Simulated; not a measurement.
# Be4W3S: one candidate of a structure search, part 4 of 4

The task: take a trial cell of Be4W3S to zero force and stress.

DFT PBE, scalar-relativistic, plane waves, PAW. Earlier steps stand in the parts before.

### Step 5. Changing settings: xc pbesol

input.yaml reads:

```yaml
crystal:
  lattice:
    - [4.6797201623, 0.0, 0.0]
    - [0.0, 4.6797201623, 0.0]
    - [0.0, 0.0, 4.6797201623]
  atoms:
    - { symbol: Be, position: [0.3460740487, 0.6539259513, 0.6539259513] }
    - { symbol: Be, position: [0.6539259513, 0.6539259513, 0.3460740487] }
    - { symbol: Be, position: [0.6539259513, 0.3460740487, 0.6539259513] }
    - { symbol: Be, position: [0.3460740487, 0.3460740487, 0.3460740487] }
    - { symbol: W, position: [0.0, 0.0, 0.5] }
    - { symbol: W, position: [0.0, 0.5, 0.0] }
    - { symbol: W, position: [0.5, 0.0, 0.0] }
    - { symbol: S, position: [0.0, 0.0, 0.0] }
basis:
  ecutwfc: 420
kpoints:
  mp_grid: { grid: [8, 8, 8] }
hamiltonian:
  xc: pbesol
scf:
  occupations: { method: gaussian, width: 0.1 }
output:
  forces: true
  eigenvalues: true
  stress: true
relax:
  adjacent_minimum: "off"
  f_tol: 0.01
  max_steps: 80
  cell: { stress_tol: 0.05 }
```

The run is started by

```bash
$ dft run input.yaml --threads 1 --pin off --max-ram 2048MiB --backend cpu --events-out ev --progress --plain --runs-dir out
```

Standard output:

```text
Warning: RAYON_NUM_THREADS=1 ignored (pool sized by the plan → 1); use --threads N
Engine: dft, aarch64-unknown-linux-gnu
Pseudopotentials: kind: paw
Pseudopotential: Be, paw, valence charge 2, recommended cutoff 420 eV (normal), Be.paw
Pseudopotential: W, paw, valence charge 14, recommended cutoff 420 eV (normal), W.paw
Pseudopotential: S, paw, valence charge 6, recommended cutoff 420 eV (normal), S.paw
Functional definition: PBEsol
  exchange = pbesol_x
  correlation = pbesol_c
Crystal: 8 atoms, lattice volume = 102.485 Å³
Basis set: ecut = 420 eV, 2007 PW (Γ), exchange–correlation on 64×64×64 points (8 copies of the dense FFT grid, shifted against one another)
Bands: 36, of which v1, the nominal top of the filled ones, is band 28 counted from 1 (27 counted from 0)
Symmetry: 24 space group operations
Space group: P-43m (ITA 215), of the structure as read, at distance tolerance 4.7e-5 Å
k-points: 35 of 512 (time reversal used)
Non-local potential: Be, projectors of the file, l = 0: 2, l = 1: 2, l = 2: 1
Non-local potential: W, projectors of the file, l = 0: 3, l = 1: 2, l = 2: 2, l = 3: 1
Non-local potential: S, projectors of the file, l = 0: 2, l = 1: 2, l = 2: 2
PAW form: soft (Blöchl's): semilocal exchange-correlation on the pseudo side does not see the compensation charge
PAW frozen core: Be, regenerated for the run's functional, and the local potential with it (the file was generated under x = pbe(κ = 0.804, μ = 0.2195149727645171), c = pbe(β = 0.06672455060314922))
PAW frozen core: W, regenerated for the run's functional, and the local potential with it (the file was generated under x = pbe(κ = 0.804, μ = 0.2195149727645171), c = pbe(β = 0.06672455060314922))
PAW frozen core: S, regenerated for the run's functional, and the local potential with it (the file was generated under x = pbe(κ = 0.804, μ = 0.2195149727645171), c = pbe(β = 0.06672455060314922))
PAW one-centre angular grid: Be, 110 points (default); XC on 64 Gauss nodes
PAW one-centre angular grid: W, 590 points (default); XC on 64 Gauss nodes
PAW one-centre angular grid: S, 110 points (default); XC on 64 Gauss nodes
Initial density: superposition of atomic densities (neutral atoms: chi_scale 0, normalization atom), corrected by the library's trained network
Initial wavefunctions: pseudopotential atomic-orbital guess
Functional: x = pbesol(κ = 0.804, μ = 0.12345679012345678), c = pbesol(β = 0.046)
SCF iter   1: F=—  HF=-32010.021588 eV  |F-HF|=—  |Δ(HF+E_count)|=         —  Δρ=1.07e-2  dr2=2.21e-1  ethr=1.77e-3  ⟨swp⟩=6.5  Hψ=5748  notcnv=0
preconditioner: auto → Kerker (q_TF=auto, 2.467 Å⁻¹)  [metal: Δε(μ)=0.031 eV  Ē_g=6.278 eV  σ=0.100 eV  W_gap=0.17  n_scr=26 (ndim 8)  ℏωp=20.7 eV  f_vac=0.000  D(μ)=4.54/eV (n_scr^D=32)]
SCF iter   2: F=—  HF=-32009.981930 eV  |F-HF|=—  |Δ(HF+E_count)|=   3.97e-2  Δρ=5.49e-3  dr2=5.40e-2  ethr=3.95e-4  ⟨swp⟩=1.0  Hψ=1540  notcnv=0  defer=1
SCF iter   3: F=—  HF=-32009.970385 eV  |F-HF|=—  |Δ(HF+E_count)|=   1.15e-2  Δρ=8.91e-4  dr2=1.27e-3  ethr=9.64e-5  ⟨swp⟩=2.0  Hψ=1596  notcnv=0  defer=1
SCF iter   4: F=—  HF=-32009.970068 eV  |F-HF|=—  |Δ(HF+E_count)|=   3.16e-4  Δρ=1.55e-4  dr2=2.09e-5  ethr=2.27e-6  ⟨swp⟩=2.0  Hψ=1726  notcnv=0  defer=1
SCF iter   5: F=—  HF=-32009.970216 eV  |F-HF|=—  |Δ(HF+E_count)|=   1.48e-4  Δρ=3.16e-5  dr2=1.37e-6  ethr=3.73e-8  ⟨swp⟩=2.1  Hψ=1721  notcnv=0  defer=27
SCF iter   6: F=-32009.970216 eV  HF=-32009.970216 eV  |F-HF|=4.79e-9  |Δ(HF+E_count)|=   3.12e-7  Δρ=4.78e-6  dr2=1.84e-8  ethr=1.79e-10  ⟨swp⟩=10.1  Hψ=5775  notcnv=0
SCF 1 converged in 6 iterations: F = -32009.970216 eV  dr2 = 1.84e-8
relax step   1: F+E_penalty+E_count = -32009.97021609 eV  Δ(F+E_penalty+E_count) = +0.000e0 eV  max|allowed force component| = 8.102e-2 eV/Å  Δτ_max = 0.0000 Å  P = -4.510 GPa  Ω = 102.485 Å³  (6 SCF iters, dr2 threshold 1.00e-7 eV, accepted)
Crystal: 8 atoms, lattice volume = 99.213 Å³
Basis set: ecut = 420 eV, 1935 PW (Γ), exchange–correlation on 64×64×64 points (8 copies of the dense FFT grid, shifted against one another)
Initial density: handed on by an earlier stage of this run
Initial wavefunctions: those handed on with the density
iter 1 solved again at ethr=1.59e-5 eV; its pass at ethr=3.10e-3 eV (dr2=8.88e-3 eV) is discarded
SCF iter   1: F=—  HF=-32010.006999 eV  |F-HF|=—  |Δ(HF+E_count)|=         —  Δρ=2.25e-3  dr2=8.71e-3  ethr=1.59e-5  ⟨swp⟩=1.0  Hψ=5783  notcnv=0
preconditioner: auto → Kerker (q_TF=auto, 2.480 Å⁻¹)  [metal: Δε(μ)=0.020 eV  Ē_g=6.519 eV  σ=0.100 eV  W_gap=0.11  n_scr=26 (ndim 8)  ℏωp=21.1 eV  f_vac=0.000  D(μ)=4.37/eV (n_scr^D=32)]
SCF iter   2: F=—  HF=-32010.005485 eV  |F-HF|=—  |Δ(HF+E_count)|=   1.51e-3  Δρ=1.35e-3  dr2=3.10e-3  ethr=1.56e-5  ⟨swp⟩=1.0  Hψ=1260  notcnv=0
SCF iter   3: F=—  HF=-32010.004588 eV  |F-HF|=—  |Δ(HF+E_count)|=   8.97e-4  Δρ=1.94e-4  dr2=5.12e-5  ethr=5.54e-6  ⟨swp⟩=2.0  Hψ=1689  notcnv=0
SCF iter   4: F=—  HF=-32010.004654 eV  |F-HF|=—  |Δ(HF+E_count)|=   6.59e-5  Δρ=3.66e-5  dr2=1.27e-6  ethr=9.15e-8  ⟨swp⟩=2.0  Hψ=1792  notcnv=0
iter 5 did not close the SCF: its close was put off for the readings that it lacked (scf_convergence_deferred on its scf_iter line)
SCF iter   5: F=-32010.004654 eV  HF=-32010.004654 eV  |F-HF|=4.49e-8  |Δ(HF+E_count)|=   1.83e-7  Δρ=7.84e-6  dr2=8.03e-8  ethr=2.27e-9  ⟨swp⟩=2.0  Hψ=1794  notcnv=0
SCF iter   6: F=-32010.004654 eV  HF=-32010.004654 eV  |F-HF|=4.62e-10  |Δ(HF+E_count)|=   1.20e-8  Δρ=1.20e-6  dr2=1.44e-9  ethr=1.43e-10  ⟨swp⟩=2.5  Hψ=3696  notcnv=0
SCF 2 converged in 6 iterations: F = -32010.004654 eV  dr2 = 1.44e-9
relax step   2: F+E_penalty+E_count = -32010.00465367 eV  Δ(F+E_penalty+E_count) = -3.444e-2 eV  max|allowed force component| = 1.113e-1 eV/Å  Δτ_max = 0.0102 Å  P = +1.280 GPa  Ω = 99.213 Å³  energy of the carried Pulay correction = +6.780e-4 eV  (6 SCF iters, dr2 threshold 8.00e-7 eV, accepted)
Crystal: 8 atoms, lattice volume = 99.921 Å³
iter 1 solved again at ethr=9.83e-7 eV; its pass at ethr=3.10e-3 eV (dr2=5.50e-4 eV) is discarded
SCF iter   1: F=—  HF=-32010.009679 eV  |F-HF|=—  |Δ(HF+E_count)|=         —  Δρ=6.84e-4  dr2=5.89e-4  ethr=9.83e-7  ⟨swp⟩=2.2  Hψ=5701  notcnv=0
preconditioner: auto → Kerker (q_TF=auto, 2.477 Å⁻¹)  [metal: Δε(μ)=0.025 eV  Ē_g=6.474 eV  σ=0.100 eV  W_gap=0.14  n_scr=26 (ndim 8)  ℏωp=21.0 eV  f_vac=0.000  D(μ)=4.36/eV (n_scr^D=32)]
SCF iter   2: F=—  HF=-32010.009669 eV  |F-HF|=—  |Δ(HF+E_count)|=   9.74e-6  Δρ=4.19e-4  dr2=2.39e-4  ethr=9.83e-7  ⟨swp⟩=1.0  Hψ=1261  notcnv=0
SCF iter   3: F=—  HF=-32010.009583 eV  |F-HF|=—  |Δ(HF+E_count)|=   8.59e-5  Δρ=4.47e-5  dr2=2.02e-6  ethr=4.28e-7  ⟨swp⟩=2.1  Hψ=1677  notcnv=0
iter 4 did not close the SCF: its close was put off for the readings that it lacked (scf_convergence_deferred on its scf_iter line)
SCF iter   4: F=-32010.009583 eV  HF=-32010.009583 eV  |F-HF|=2.02e-8  |Δ(HF+E_count)|=   5.40e-7  Δρ=8.39e-6  dr2=5.62e-8  ethr=3.61e-9  ⟨swp⟩=2.0  Hψ=1789  notcnv=0
iter 5 did not close the SCF: its close was put off for the readings that it lacked (scf_convergence_deferred on its scf_iter line)
SCF iter   5: F=-32010.009583 eV  HF=-32010.009583 eV  |F-HF|=8.95e-10  |Δ(HF+E_count)|=   6.50e-9  Δρ=1.51e-6  dr2=2.39e-9  ethr=1.00e-10  ⟨swp⟩=2.0  Hψ=1714  notcnv=0
SCF iter   6: F=-32010.009583 eV  HF=-32010.009583 eV  |F-HF|=1.09e-11  |Δ(HF+E_count)|=  4.22e-10  Δρ=2.06e-7  dr2=3.12e-11  ethr=4.26e-12  ⟨swp⟩=1.0  Hψ=3102  notcnv=0
SCF 3 converged in 6 iterations: F = -32010.009583 eV  dr2 = 3.12e-11
relax step   3: F+E_penalty+E_count = -32010.00958263 eV  Δ(F+E_penalty+E_count) = -4.929e-3 eV  max|allowed force component| = 1.576e-2 eV/Å  Δτ_max = 0.0058 Å  P = -0.118 GPa  Ω = 99.921 Å³  energy of the carried Pulay correction = +5.294e-4 eV  (6 SCF iters, dr2 threshold 8.00e-7 eV, accepted)
Crystal: 8 atoms, lattice volume = 99.860 Å³
iter 1 solved again at ethr=1.93e-7 eV; its pass at ethr=3.10e-3 eV (dr2=1.08e-4 eV) is discarded
SCF iter   1: F=—  HF=-32010.009616 eV  |F-HF|=—  |Δ(HF+E_count)|=         —  Δρ=1.95e-4  dr2=1.10e-4  ethr=1.93e-7  ⟨swp⟩=1.5  Hψ=4608  notcnv=0
preconditioner: auto → Kerker (q_TF=auto, 2.478 Å⁻¹)  [metal: Δε(μ)=0.025 eV  Ē_g=6.477 eV  σ=0.100 eV  W_gap=0.14  n_scr=26 (ndim 8)  ℏωp=21.0 eV  f_vac=0.000  D(μ)=4.36/eV (n_scr^D=32)]
SCF iter   2: F=—  HF=-32010.009599 eV  |F-HF|=—  |Δ(HF+E_count)|=   1.68e-5  Δρ=1.14e-4  dr2=3.96e-5  ethr=1.93e-7  ⟨swp⟩=1.0  Hψ=1260  notcnv=0
SCF iter   3: F=—  HF=-32010.009684 eV  |F-HF|=—  |Δ(HF+E_count)|=   8.53e-5  Δρ=1.85e-5  dr2=4.91e-7  ethr=7.07e-8  ⟨swp⟩=2.0  Hψ=1664  notcnv=0
SCF iter   4: F=—  HF=-32010.009683 eV  |F-HF|=—  |Δ(HF+E_count)|=   1.13e-6  Δρ=2.98e-6  dr2=1.06e-8  ethr=8.77e-10  ⟨swp⟩=2.0  Hψ=1726  notcnv=0
iter 5 did not close the SCF: its close was put off for the readings that it lacked (scf_convergence_deferred on its scf_iter line)
SCF iter   5: F=-32010.009683 eV  HF=-32010.009683 eV  |F-HF|=5.75e-10  |Δ(HF+E_count)|=   2.08e-9  Δρ=7.77e-7  dr2=8.32e-10  ethr=1.89e-11  ⟨swp⟩=2.2  Hψ=1932  notcnv=0
SCF iter   6: F=-32010.009683 eV  HF=-32010.009683 eV  |F-HF|=1.09e-11  |Δ(HF+E_count)|=  1.93e-10  Δρ=1.50e-7  dr2=2.39e-11  ethr=1.49e-12  ⟨swp⟩=2.0  Hψ=3175  notcnv=0
SCF 4 converged in 6 iterations: F = -32010.009683 eV  dr2 = 2.39e-11
relax step   4: F+E_penalty+E_count = -32010.00968329 eV  Δ(F+E_penalty+E_count) = -1.007e-4 eV  max|allowed force component| = 2.213e-3 eV/Å  Δτ_max = 0.0010 Å  P = -0.022 GPa  Ω = 99.860 Å³  energy of the carried Pulay correction = +5.423e-4 eV  (6 SCF iters, dr2 threshold 3.50e-8 eV, accepted)
Initial wavefunctions: pseudopotential atomic-orbital guess (no wavefunctions were taken with the density)
iter 1 solved again at ethr=1.94e-7 eV; its pass at ethr=3.10e-3 eV (dr2=1.09e-4 eV) is discarded
SCF iter   1: F=—  HF=-32010.009063 eV  |F-HF|=—  |Δ(HF+E_count)|=         —  Δρ=4.07e-5  dr2=2.43e-7  ethr=1.94e-7  ⟨swp⟩=3.4  Hψ=8832  notcnv=0
SCF iter   2: F=—  HF=-32010.009161 eV  |F-HF|=—  |Δ(HF+E_count)|=   9.73e-5  Δρ=2.13e-5  dr2=6.12e-8  ethr=4.34e-10  ⟨swp⟩=2.8  Hψ=2325  notcnv=0
SCF iter   3: F=—  HF=-32010.009161 eV  |F-HF|=—  |Δ(HF+E_count)|=   9.82e-9  Δρ=1.94e-6  dr2=1.61e-9  ethr=1.09e-10  ⟨swp⟩=2.2  Hψ=2250  notcnv=0
SCF iter   4: F=—  HF=-32010.009161 eV  |F-HF|=—  |Δ(HF+E_count)|=  7.64e-11  Δρ=4.82e-7  dr2=2.45e-10  ethr=2.87e-12  ⟨swp⟩=2.0  Hψ=2251  notcnv=0
iter 5 did not close the SCF: its close was put off for the readings that it lacked (scf_convergence_deferred on its scf_iter line)
SCF iter   5: F=-32010.009161 eV  HF=-32010.009161 eV  |F-HF|=1.09e-11  |Δ(HF+E_count)|=  5.09e-11  Δρ=3.73e-8  dr2=8.52e-13  ethr=1.00e-12  ⟨swp⟩=2.3  Hψ=1700  notcnv=0
SCF iter   6: F=-32010.009161 eV  HF=-32010.009161 eV  |F-HF|=3.64e-12  |Δ(HF+E_count)|=  7.28e-12  Δρ=5.65e-9  dr2=2.28e-14  ethr=1.00e-12  ⟨swp⟩=2.7  Hψ=3426  notcnv=0
SCF 5 converged in 6 iterations: F = -32010.009161 eV  dr2 = 2.28e-14
relax step   5: F+E_penalty+E_count = -32010.00916056 eV  Δ(F+E_penalty+E_count) = +5.227e-4 eV  max|allowed force component| = 2.215e-3 eV/Å  Δτ_max = 0.0000 Å  P = -0.024 GPa  Ω = 99.860 Å³  stress off target by 2.36e-2 GPa  SCF on the basis re-selected at this cell (its energy is not comparable with the rows above)  (6 SCF iters)
basis re-selected at this cell: Δ(F+E_penalty+E_count) = +5.227e-4 eV, ΔP = -0.002 GPa vs the last step (what re-selecting the basis moved, of the pressure what is left beyond the Pulay correction that the steps carried, after the strain that the cell walked since its last selection, with what the two solves' SCF thresholds leave and, on support functions, any second-order correction that the steps lacked; it is no measure of the basis error at this ecutwfc). This SCF's stress stands 2.36e-2 GPa from its target on what of the cell is left free (relax.cell.stress_tol is 5.00e-2 GPa) and its largest allowed force component is 2.21e-3 eV/Å (relax.f_tol is 1.00e-2 eV/Å): within both
SCF converged after 6 iterations
Free energy (F): -32010.009161 eV
Harris-Foulkes:  -32010.009161 eV  (|F-HF|=3.64e-12)
Internal energy: -32009.987368 eV  (E = F + TS)
E sigma→0 (E₀):  -32009.998264 eV
Entropy (-TS):   -0.021793 eV (-2.724 meV/atom)
Fermi energy:    14.147888 eV
--- Per-component energies (eV) ---
  E_band       = -469.944383
  E_kinetic    = 1552.609963
  E_local      = -3245.299324  (includes V_loc(G=0)·N_el)
  E_nonlocal   = 63.304731
  E_hartree    = 1220.863666
  E_xc         = -970.011767
  E_vxc        = -886.354485  (∫ρ·V_xc dr)
  E_paw        = -26124.419151  (= ΣΔE_a)
  E_vpaw       = -395.932421  (= ΣTr[D̂ρ^β])
  E_aug_tail   = -0.000177  (compensation charges beyond the density's cutoff)
  E_ewald      = -4507.800759
  E_core_change = 0.765451  (= ΣΔE_core)
  E_smearing   = -0.021793  (= −TS)
  E_closure    = -0.000000  (closes the sum)
  Σ components = -32010.009161   (vs F -32010.009161, Δ=0.00e0)
--- Forces (eV/Å), atoms counted from 1 ---
  atom   1  Be     0.00221460    -0.00221460    -0.00221460
  atom   2  Be    -0.00221460    -0.00221460     0.00221460
  atom   3  Be    -0.00221460     0.00221460    -0.00221460
  atom   4  Be     0.00221460     0.00221460     0.00221460
  atom   5  W      0.00000000     0.00000000     0.00000000
  atom   6  W     -0.00000000     0.00000000     0.00000000
  atom   7  W      0.00000000     0.00000000     0.00000000
  atom   8  S      0.00000000     0.00000000     0.00000000
  max |Σ_I F_I| component: 1.41e-16 eV/Å
--- Stress (GPa, compression-positive) ---
       -0.023559      -0.000000       0.000000
        0.000000      -0.023559       0.000000
        0.000000       0.000000      -0.023559
  P = ⅓ Tr σ = -0.0236 GPa (-0.236 kbar)
--- Band table (eV; the first three rows and the last of 35) ---
  k-point 0: bands = ["-59.4461", "-59.4287", "-59.4287", "-24.0868", "-24.0868", "-24.0868", "-23.6006", "-23.6006", "-23.6006", "-23.5955", "-23.5955", "-23.5955", "-2.7396", "6.3159", "8.5381", "8.5381", "8.5381", "10.1312", "10.1312", "10.2080", "10.2080", "10.2080", "12.0527", "13.1602", "13.1602", "13.1602", "13.4806", "13.4806", "14.6391", "14.6391", "14.6391", "16.8121", "16.8121", "16.8121", "16.9698", "17.8069"]
  k-point 1: bands = ["-59.4455", "-59.4293", "-59.4287", "-24.0850", "-24.0850", "-24.0850", "-23.6050", "-23.6017", "-23.6017", "-23.5964", "-23.5964", "-23.5958", "-2.6573", "6.3751", "8.0221", "8.4278", "8.4278", "10.0782", "10.2556", "10.2765", "10.3342", "10.3342", "11.8340", "13.1124", "13.1124", "13.1550", "13.4917", "13.6674", "14.8529", "14.8529", "15.2404", "16.5514", "16.6263", "16.6263", "16.8766", "17.6850"]
  k-point 2: bands = ["-59.4439", "-59.4309", "-59.4287", "-24.0804", "-24.0804", "-24.0803", "-23.6156", "-23.6055", "-23.6055", "-23.5974", "-23.5974", "-23.5966", "-2.4459", "6.3366", "7.3324", "8.2142", "8.2142", "9.6743", "10.2646", "10.5608", "10.5608", "10.6956", "11.7861", "13.0914", "13.1165", "13.1165", "13.5189", "13.8334", "15.2995", "15.2995", "15.5479", "16.2455", "16.2455", "16.4087", "16.8634", "17.5349"]
  k-point 34: bands = ["-59.4344", "-59.4344", "-59.4344", "-24.3136", "-23.9485", "-23.9485", "-23.7007", "-23.7007", "-23.7007", "-23.5258", "-23.5258", "-23.5258", "-0.6732", "5.1222", "5.1222", "5.1222", "8.0190", "10.8363", "10.8363", "10.8363", "11.5822", "11.5822", "11.5822", "12.6100", "13.0335", "13.0335", "13.0335", "13.9211", "13.9211", "16.6635", "16.6635", "16.6635", "16.9868", "16.9868", "16.9868", "19.4686"]
--- Relaxed structure (4 steps of the walk, 4 accepted, 1 SCFs on fresh bases) ---
  F+E_penalty+E_count = -32010.00916056 eV   max|allowed force component| = 2.215e-3 eV/Å   (the final SCF, on the basis selected at the relaxed cell)
  cell:  # Å, volume = 99.8596 Å³
    - [4.63941608670923, 3.209883240645393e-34, -6.419766481290786e-34]
    - [1.9259299443872356e-34, 4.63941608670923, -1.8456828633711008e-33]
    - [-8.9876730738071e-34, -2.1104982307243457e-33, 4.63941608670923]
  atoms:
    - { symbol: Be, position: [0.3456491500360282, 0.6543508499639717, 0.6543508499639717] }
    - { symbol: Be, position: [0.6543508499639717, 0.6543508499639717, 0.3456491500360282] }
    - { symbol: Be, position: [0.6543508499639717, 0.3456491500360282, 0.6543508499639717] }
    - { symbol: Be, position: [0.3456491500360282, 0.3456491500360282, 0.3456491500360282] }
    - { symbol: W, position: [-1.592806765645228e-19, 1.2742454125161861e-19, 0.5] }
    - { symbol: W, position: [-1.5928067656452289e-19, 0.5, 2.6064110710557956e-20] }
    - { symbol: W, position: [0.5, 1.2742454125161818e-19, 2.606411071055878e-20] }
    - { symbol: S, position: [-1.5928067656452322e-19, 1.274245412516188e-19, 2.606411071055836e-20] }
```

Run time: 1.7 min. Hardware: 1 thread of Arm Neoverse N1, shared host; peak memory 0.4 GiB.

| run | ending | energy change | pressure (GPa) | gap (eV) | force (eV/Å) | cycles | time |
| --- | --- | --- | --- | --- | --- | --- | --- |
| step 4 | converged | - | 0.0 | 0.00 | 0.01 | - | 67 s |
| variant | converged | not comparable | 0.0 | 0.00 | 0.00 | - | 1.7 min |

A change of functional puts the total energy on another scale; the final volume goes from 102.50 to 99.86 Å³. Cost: 1.7 min against 67 s.

### Step 6. Results

What follows sums up all 4 parts. Changes of volume or cell count from the first structure of part 1.

```
                              quantity                                                                      value
symmetry at the end (tolerance 0.05 Å)                                                space group P-43m (No. 215)
                     conventional cell  a = 4.680 Å, b = 4.680 Å, c = 4.680 Å, α = 90.00°, β = 90.00°, γ = 90.00°
                                volume                                                              12.81 Å³/atom
              energy over the elements                                                              +0.77 eV/atom
                       gap on the mesh                                                               none (metal)
```

What this shows: The space group P-43m (No. 215) is kept, and the volume per atom shrinks by 11.3 % from the first guess. With a positive formation energy it can't be a ground state. No finished test with a distortion of lower symmetry is shown, so the end may be a saddle point. Spin-orbit coupling is left out for W. Other magnetic orders were not searched.
